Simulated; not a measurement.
# The first electron to leave Cr⁺

Cr⁺ stands in [Ar] 3d(3/2: 4, 5/2: 1). From which sub-shell is an electron easiest to take? Each removal is a run of its own. The parent's configuration is the lowest that an earlier search found at this level.

The numbers are computed with a radial shooting solver on a logarithmic mesh, Libxc functionals (Dirac Kohn-Sham, PBE, spin-unpolarised, spherical densities, finite nucleus), except any that are marked as measured or tabulated.

5 further runs of the same task are left out: 5 set aside as unsound or not needed.

### 1 The atom as given

- element: chromium (Z = 24)
- charge: +1
- electrons: 23
- configuration: [Ar] 3d(3/2: 4, 5/2: 1)
- nuclear rms radius: 3.6452 fm

A shell typed twice in an input gives the lower j, then the higher j.

### 2 The parent, Cr⁺

From an earlier run at this level the parent has E = -1050.292694 hartree and these outer levels (eV):

```
level  occupation  energy (eV)
2s1/2           2      -673.67
2p1/2           2      -573.04
2p3/2           4      -564.39
3s1/2           2      -80.928
3p1/2           2      -53.103
3p3/2           4      -52.092
3d3/2           4       -9.895
3d5/2           1       -9.815
```

### 3 Remove 3d5/2: [Ar] 3d(3/2: 4, 5/2: 0)

Settings of this run:

```text
Z 24
configuration [Ar] 3d4 3d0
relativity Dirac
functional pbe,pbe
spin unpolarised
j_filling energy
nucleus finite rms 3.6452 fm
c 137.035999084
```

### 4 Remove 3d3/2: [Ar] 3d(3/2: 3, 5/2: 1)

Changes since step 3:

```diff
@@ -1,3 +1,3 @@
 Z 24
-configuration [Ar] 3d4 3d0
+configuration [Ar] 3d3 3d1
 relativity Dirac
```

### 5 Remove 3p3/2: [Ne] 3s2 3p(1/2: 2, 3/2: 3) 3d(3/2: 4, 5/2: 1)

Changes since step 4:

```diff
@@ -1,3 +1,3 @@
 Z 24
-configuration [Ar] 3d3 3d1
+configuration [Ne] 3s2 3p2 3p3 3d4 3d1
 relativity Dirac
```

### 6 Remove 3p1/2: [Ne] 3s2 3p(1/2: 1, 3/2: 4) 3d(3/2: 4, 5/2: 1)

Changes since step 5:

```diff
@@ -1,3 +1,3 @@
 Z 24
-configuration [Ne] 3s2 3p2 3p3 3d4 3d1
+configuration [Ne] 3s2 3p1 3p4 3d4 3d1
 relativity Dirac
```

### 7 Ion rearranged (move 3d3/2 to 4s1/2 after a removal): [Ar] 3d(3/2: 3, 5/2: 0) 4s1

Changes since step 6:

```diff
@@ -1,3 +1,3 @@
 Z 24
-configuration [Ne] 3s2 3p1 3p4 3d4 3d1
+configuration [Ar] 3d3 3d0 4s1
 relativity Dirac
```

### 8 Ion rearranged (move 3d3/2 to 4p1/2 after a removal): [Ar] 3d(3/2: 3, 5/2: 0) 4p(1/2: 1, 3/2: 0)

Changes since step 7:

```diff
@@ -1,3 +1,3 @@
 Z 24
-configuration [Ar] 3d3 3d0 4s1
+configuration [Ar] 3d3 3d0 4p1 4p0
 relativity Dirac
```

Before running it: what results should come out? Wanted: for each run, case; final configuration; Δ-SCF; −ε of the level emptied.

As calculated:

| case | final configuration | Δ-SCF (eV) | −ε of the level emptied (eV) |
| --- | --- | --- | --- |
| remove 3d5/2 | [Ar] 3d(3/2: 4, 5/2: 0) | 15.985 | 9.815 |
| remove 3d3/2 | [Ar] 3d(3/2: 3, 5/2: 1) | 16.080 | 9.895 |
| ion rearranged (move 3d3/2 to 4s1/2 after a removal) | [Ar] 3d(3/2: 3, 5/2: 0) 4s1 | 21.930 | - |
| ion rearranged (move 3d3/2 to 4p1/2 after a removal) | [Ar] 3d(3/2: 3, 5/2: 0) 4p(1/2: 1, 3/2: 0) | 27.473 | - |
| remove 3p3/2 | [Ne] 3s2 3p(1/2: 2, 3/2: 3) 3d(3/2: 4, 5/2: 1) | 59.402 | 52.092 |
| remove 3p1/2 | [Ne] 3s2 3p(1/2: 1, 3/2: 4) 3d(3/2: 4, 5/2: 1) | 60.444 | 53.103 |

What this shows: Removal from 3d5/2 costs least (15.985 eV), ahead of 3d3/2 (16.080 eV). 3d5/2 is also the highest occupied level of the parent. NIST lists 16.486 eV (measured), between the same two configurations. Spin polarisation and multiplet splitting are left out, so open shells lie too high by an amount that depends on their filling.

**Sources of the measured values.**

From NIST: ionisation energy of Cr⁺ 16.4863 eV.

Run times: 7 timed runs behind this took 0.11 to 0.13 s of wall time each (median 0.11 s), on one thread (processor not recorded).
